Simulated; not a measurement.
# ClH3NNbO2: a spread of methods and bases

Aim: run ClH3NNbO2 under a spread of inputs, and see what each costs and gives.

Program: an electronic-structure code, Gaussian basis. Level of theory: the settings change from run to run. These are calculated values, not measurements.

### Step 1. The relaxed structure

The geometry comes from an earlier relaxation with PBE0-D4 in a triple-zeta def2 set; it is a stationary point, not always the lowest conformer. Nb takes a core potential in def2 sets; no spin-orbit term is included.

SMILES `[NH]=[Nb]([OH])([OH])[Cl]`, 8 atoms, charge 0, spin multiplicity 1.

Atoms are counted from 1 here; the program's logs count them from 0.

Bond lengths: N1–Nb2 1.735 Å, N1–H6 1.008 Å, Nb2–O3 1.903 Å, Nb2–O4 1.903 Å, Nb2–Cl5 2.316 Å, O3–H7 0.960 Å, O4–H8 0.960 Å. Angles: Nb2–N1–H6 179.5°, N1–Nb2–O3 106.3°, N1–Nb2–O4 106.3°, N1–Nb2–Cl5 110.8°, O3–Nb2–O4 112.9°, O3–Nb2–Cl5 110.2°, O4–Nb2–Cl5 110.2°, Nb2–O3–H7 126.2°, Nb2–O4–H8 126.2°.

### Step 2. wB97X/cc-pVTZ-DK

This run has multiplicity 3, a grid of angular degree 23, high accuracy.

in.yaml reads:

```yaml
crystal:
  periodic: [false, false, false]
  atoms:
    - {symbol: N, position_ang: [-1.191619, 1.306980, -0.110167]}
    - {symbol: Nb, position_ang: [0.102262, 0.151096, -0.141809]}
    - {symbol: O, position_ang: [0.682329, -0.049139, 1.659996]}
    - {symbol: O, position_ang: [-0.630237, -1.449242, -0.866665]}
    - {symbol: Cl, position_ang: [1.847165, 0.904261, -1.465440]}
    - {symbol: H, position_ang: [-1.939051, 1.983320, -0.096947]}
    - {symbol: H, position_ang: [1.382729, -0.628582, 1.968333]}
    - {symbol: H, position_ang: [-0.161476, -2.275695, -1.003102]}
basis:
  gaussian: {orbitals: cc-pVTZ-DK, final_grid: {core_spheres: 8, valence_spheres: 7, degree: 23}}
magnetization: {spin_polarized: true, initial_magnetization: 2}
hamiltonian: {xc: {name: wB97X}}
accuracy: high
output: {forces: true}
```

Command:

```bash
> dft run in.yaml --threads 4 --pin off --events-out ev --progress --plain --max-ram 10444MiB
```

What it wrote (excerpt; [...] marks lines left out):

```text
Functional definition: wB97X
  name "wB97X"
  cite "Chai & Head-Gordon, J. Chem. Phys. 128, 084106 (2008) doi:10.1063/1.2834918"
  cite "Becke, J. Chem. Phys. 107, 8554 (1997) doi:10.1063/1.475007"
[...]
  # The coefficients of nought are those of the uniform gas.
[...]
      + exact_x_lr(omega)
[...]
      + integral(e_c_pw_opposite_spin*poly(b97_u_opposite, 1, cos1, cos2, cos3, cos4))
4124 factors; integrals over basis functions are off by at most 8.6e-9 eV
546 factors; integrals over basis functions are off by at most 2.3e-9 eV
[...]
mean field -122136.09009087 eV, -4488.4185240240 hartree, gradient 8.4e-8 eV, S^2 2.006330; 6 other end points of the search recorded, 0 dependent functions left out
[...]
reference -122136.09008436 eV, -4488.4185237849 hartree; 43, 41 occupied and 200, 202 virtual orbitals, 4124 factors
Total energy: -122136.09008436 eV, -4488.4185237849 hartree
Relativity: scalar
Atom 0 at    -1.191619     1.306980    -0.110167 Å, force    -6.198582     6.013649    -0.112127 eV/Å
Atom 1 at     0.102262     0.151096    -0.141809 Å, force     5.270970    -5.300234     0.197815 eV/Å
Atom 2 at     0.682329    -0.049139     1.659996 Å, force     0.215126    -0.679757     0.329117 eV/Å
Atom 3 at    -0.630237    -1.449242    -0.866665 Å, force     0.172738    -0.724527     0.247968 eV/Å
Atom 4 at     1.847165     0.904261    -1.465440 Å, force     0.581842     0.301580    -0.469168 eV/Å
Atom 5 at    -1.939051     1.983320    -0.096947 Å, force    -0.065690     0.111485    -0.027526 eV/Å
Atom 6 at     1.382729    -0.628582     1.968333 Å, force     0.149555     0.286058     0.182331 eV/Å
Atom 7 at    -0.161476    -2.275695    -1.003102 Å, force    -0.125959    -0.008255    -0.348410 eV/Å
Dipole moment:    -0.383083    -0.201077     0.310283 e Å
```

Wall time 60 s (4 threads of Intel Xeon Platinum 8488C, shared host); peak memory 2.8 GiB.

Largest force 8.637 eV/Å, dipole 2.56 D, ⟨S²⟩ 2.006.

### Step 3. rPW86-PBE/def2-TZVP

Set apart from the defaults: density fitting with def2-universal-jkfit, a point charge of 0.50 e beside it, D4 dispersion.

in.yaml: that of step 2 with these lines changed.

```diff
@@ -12,6 +12,3 @@
 basis:
-  gaussian: {orbitals: cc-pVTZ-DK, final_grid: {core_spheres: 8, valence_spheres: 7, degree: 23}}
-magnetization: {spin_polarized: true, initial_magnetization: 2}
-hamiltonian: {xc: {name: wB97X}}
-accuracy: high
-output: {forces: true}
+  gaussian: {orbitals: def2-TZVP, fitting: {mean_field: def2-universal-jkfit}, point_charges: [{charge: 0.50, position_ang: [6.491, 0.586, 0.088]}]}
+hamiltonian: {xc: {name: rPW86-PBE}, dispersion: d4}
```

Launched as before.

What it wrote:

```text
Functional definition: rPW86-PBE
  name "rPW86-PBE"
  cite "Murray, Lee & Langreth, J. Chem. Theory Comput. 5, 2754 (2009) doi:10.1021/ct900365q"
  cite "Perdew, Burke & Ernzerhof, Phys. Rev. Lett. 77, 3865 (1996) doi:10.1103/PhysRevLett.77.3865"
  parent pbe
  exchange = rpw86_x
  correlation = pbe_c
668 factors; integrals over basis functions are off by at most 9.3e-1 eV
mean field evaluation 1: about -19709.6066 eV, gradient 1.3e2 eV
mean field evaluation 2: about -19376.1923 eV, gradient 3.7e2 eV
mean field evaluation 4: about -19733.6221 eV, gradient 4.8e1 eV
mean field evaluation 8: about -19738.8310 eV, gradient 1.7e0 eV
mean field evaluation 16: about -19738.8383 eV, gradient 2.6e-4 eV
mean field -19738.83826261 eV, -725.3889266857 hartree, gradient 4.0e-5 eV, S^2 0.000000; 0 other end points of the search recorded, 0 dependent functions left out
reference -19738.83843037 eV, -725.3889328510 hartree; 28, 28 occupied and 160, 160 virtual orbitals, 668 factors
Total energy: -19739.07208955 eV, -725.3975196675 hartree
```

Wall time 2.2 s (4 threads of Intel Xeon Platinum 8488C, shared host).

### Step 4. PBEsol/def2-mTZVP

This run has coordinates scaled by 0.96, D4 dispersion.

in.yaml reads:

```yaml
crystal:
  periodic: [false, false, false]
  atoms:
    - {symbol: N, position_ang: [-1.143955, 1.254701, -0.105760]}
    - {symbol: Nb, position_ang: [0.098171, 0.145052, -0.136136]}
    - {symbol: O, position_ang: [0.655036, -0.047173, 1.593597]}
    - {symbol: O, position_ang: [-0.605027, -1.391272, -0.831998]}
    - {symbol: Cl, position_ang: [1.773278, 0.868091, -1.406822]}
    - {symbol: H, position_ang: [-1.861489, 1.903987, -0.093069]}
    - {symbol: H, position_ang: [1.327420, -0.603439, 1.889599]}
    - {symbol: H, position_ang: [-0.155017, -2.184667, -0.962978]}
basis:
  gaussian: {orbitals: def2-mTZVP}
hamiltonian: {xc: {name: PBEsol}, dispersion: d4}
output: {forces: true}
```

The command is unchanged.

What it wrote (excerpt; [...] marks lines left out):

```text
Functional definition: PBEsol
  name "PBEsol"
  cite "Perdew et al., Phys. Rev. Lett. 100, 136406 (2008) doi:10.1103/PhysRevLett.100.136406"
  cite "Perdew, Burke & Ernzerhof, Phys. Rev. Lett. 77, 3865 (1996) doi:10.1103/PhysRevLett.77.3865"
  parent pbesol
[...]
1108 factors; their error is unknown
[...]
mean field -19662.03554131 eV, -722.5664787369 hartree, gradient 5.0e-5 eV, S^2 0.000000; 0 other end points of the search recorded, 0 dependent functions left out
[...]
reference -19662.03561949 eV, -722.5664816098 hartree; 28, 28 occupied and 103, 103 virtual orbitals, 1108 factors
Total energy: -19662.10888934 eV, -722.5691742273 hartree
Atom 0 at    -1.143955     1.254701    -0.105760 Å, force    -2.357457     2.019925     0.105966 eV/Å
Atom 1 at     0.098171     0.145052    -0.136136 Å, force     3.187458    -1.597571    -0.770399 eV/Å
Atom 2 at     0.655036    -0.047173     1.593597 Å, force    -1.361959     1.609150     2.121927 eV/Å
Atom 3 at    -0.605027    -1.391272    -0.831998 Å, force    -2.880403    -0.010766    -0.804559 eV/Å
Atom 4 at     1.773278     0.868091    -1.406822 Å, force     1.663812     0.778876    -1.295892 eV/Å
Atom 5 at    -1.861489     1.903987    -0.093069 Å, force    -2.085544     1.890920     0.034939 eV/Å
Atom 6 at     1.327420    -0.603439     1.889599 Å, force     2.320532    -1.914882     1.079058 eV/Å
Atom 7 at    -0.155017    -2.184667    -0.962978 Å, force     1.513560    -2.775652    -0.471039 eV/Å
Dipole moment:     0.097614    -0.456469     0.202138 e Å
```

Run time: 1.1 s. Hardware: 4 threads of Intel Xeon Platinum 8488C, shared host.

Largest force 3.648 eV/Å, dipole 2.44 D.

### Step 5. revPBE/x2c-TZVPPall

This run has multiplicity 3, atoms shaken by 0.15 Å, a point charge of 0.50 e beside it.

in.yaml reads:

```yaml
crystal:
  periodic: [false, false, false]
  atoms:
    - {symbol: N, position_ang: [-1.239069, 0.979377, -0.565037]}
    - {symbol: Nb, position_ang: [0.046333, 0.205348, -0.174973]}
    - {symbol: O, position_ang: [0.753856, -0.170680, 1.312170]}
    - {symbol: O, position_ang: [-0.533225, -1.360028, -0.887992]}
    - {symbol: Cl, position_ang: [1.850882, 1.231319, -1.387227]}
    - {symbol: H, position_ang: [-2.084885, 1.889770, -0.104528]}
    - {symbol: H, position_ang: [1.061733, -0.540938, 1.925143]}
    - {symbol: H, position_ang: [-0.222225, -2.228921, -1.031545]}
basis:
  gaussian: {orbitals: x2c-TZVPPall, point_charges: [{charge: 0.50, position_ang: [4.749, -0.852, -0.067]}]}
magnetization: {spin_polarized: true, initial_magnetization: 2}
hamiltonian: {xc: {name: revPBE}}
output: {forces: true}
```

Same command.

What it wrote (excerpt; [...] marks lines left out):

```text
Functional definition: revPBE
  name "revPBE"
  cite "Zhang & Yang, Phys. Rev. Lett. 80, 890 (1998) doi:10.1103/PhysRevLett.80.890"
  cite "Perdew, Burke & Ernzerhof, Phys. Rev. Lett. 77, 3865 (1996) doi:10.1103/PhysRevLett.77.3865"
[...]
1463 factors; their error is unknown
[...]
mean field -122122.73168694 eV, -4487.9276117346 hartree, gradient 9.9e-6 eV, S^2 2.005772; 10 other end points of the search recorded, 0 dependent functions left out
[...]
reference -122122.73178970 eV, -4487.9276155109 hartree; 43, 41 occupied and 213, 215 virtual orbitals, 1463 factors
Total energy: -122122.73178970 eV, -4487.9276155109 hartree
Relativity: scalar
Atom 0 at    -1.239069     0.979377    -0.565037 Å, force   -18.125720    11.983215    -3.149358 eV/Å
Atom 1 at     0.046333     0.205348    -0.174973 Å, force    12.928123    -4.579295    -5.754740 eV/Å
Atom 2 at     0.753856    -0.170680     1.312170 Å, force    -2.681434     5.847735    -4.214460 eV/Å
Atom 3 at    -0.533225    -1.360028    -0.887992 Å, force    -1.493788    -1.933279    -0.583509 eV/Å
Atom 4 at     1.850882     1.231319    -1.387227 Å, force     0.353901     0.360038     0.093474 eV/Å
Atom 5 at    -2.084885     1.889770    -0.104528 Å, force     1.469787    -1.415895    -0.909523 eV/Å
Atom 6 at     1.061733    -0.540938     1.925143 Å, force     7.220167    -8.495473    15.071953 eV/Å
Atom 7 at    -0.222225    -2.228921    -1.031545 Å, force     0.395430    -1.868606    -0.488465 eV/Å
Dipole moment:    -0.418162    -0.588512     0.558149 e Å
```

Wall time 19 s (4 threads of Intel Xeon Platinum 8488C, shared host); peak memory 0.98 GiB.

Largest force 21.956 eV/Å, dipole 4.38 D, ⟨S²⟩ 2.006.

### Step 6. BHLYP/def2-mTZVPP

This run has atoms shaken by 0.08 Å.

in.yaml reads:

```yaml
crystal:
  periodic: [false, false, false]
  atoms:
    - {symbol: N, position_ang: [-1.234096, 1.274691, 0.017304]}
    - {symbol: Nb, position_ang: [0.099737, 0.146368, -0.117682]}
    - {symbol: O, position_ang: [0.498152, -0.138512, 1.679840]}
    - {symbol: O, position_ang: [-0.627149, -1.454428, -0.770054]}
    - {symbol: Cl, position_ang: [1.858768, 0.897527, -1.327376]}
    - {symbol: H, position_ang: [-1.799819, 1.781504, -0.206175]}
    - {symbol: H, position_ang: [1.319336, -0.763131, 1.912486]}
    - {symbol: H, position_ang: [-0.119720, -2.175412, -0.991322]}
basis:
  gaussian: {orbitals: def2-mTZVPP}
hamiltonian: {xc: {name: BHLYP}}
output: {forces: true}
```

The command is unchanged.

What it wrote (excerpt; [...] marks lines left out):

```text
Functional definition: BHLYP
  name "BHLYP"
  cite "Becke, J. Chem. Phys. 98, 1372 (1993) doi:10.1063/1.464304"
  cite "Becke, Phys. Rev. A 38, 3098 (1988) doi:10.1103/PhysRevA.38.3098"
  cite "Lee, Yang & Parr, Phys. Rev. B 37, 785 (1988) doi:10.1103/PhysRevB.37.785"
[...]
1414 factors; integrals over basis functions are off by at most 1.2e-3 eV
[...]
mean field -19705.05599563 eV, -724.1474512728 hartree, gradient 1.1e-5 eV, S^2 0.000000; 0 other end points of the search recorded, 0 dependent functions left out
[...]
reference -19705.05620358 eV, -724.1474589146 hartree; 28, 28 occupied and 119, 119 virtual orbitals, 1414 factors
Total energy: -19705.05620358 eV, -724.1474589146 hartree
Atom 0 at    -1.234096     1.274691     0.017304 Å, force    15.019069   -13.292078     5.099900 eV/Å
Atom 1 at     0.099737     0.146368    -0.117682 Å, force    -1.648502     1.055652     0.532764 eV/Å
Atom 2 at     0.498152    -0.138512     1.679840 Å, force     3.885179    -2.632533     2.322787 eV/Å
Atom 3 at    -0.627149    -1.454428    -0.770054 Å, force    -1.864755     1.178673    -0.056069 eV/Å
Atom 4 at     1.858768     0.897527    -1.327376 Å, force     1.163867     0.494462    -0.832592 eV/Å
Atom 5 at    -1.799819     1.781504    -0.206175 Å, force   -14.906213    13.316837    -5.590909 eV/Å
Atom 6 at     1.319336    -0.763131     1.912486 Å, force    -3.104596     2.324008    -0.750103 eV/Å
Atom 7 at    -0.119720    -2.175412    -0.991322 Å, force     1.455951    -2.445020    -0.725779 eV/Å
Dipole moment:     0.330901    -0.453436    -0.024358 e Å
```

Run time: 2 s. Hardware: 4 threads of Intel Xeon Platinum 8488C, shared host.

Largest force 20.756 eV/Å, dipole 2.70 D.

(Continued in part 2 of 2.)
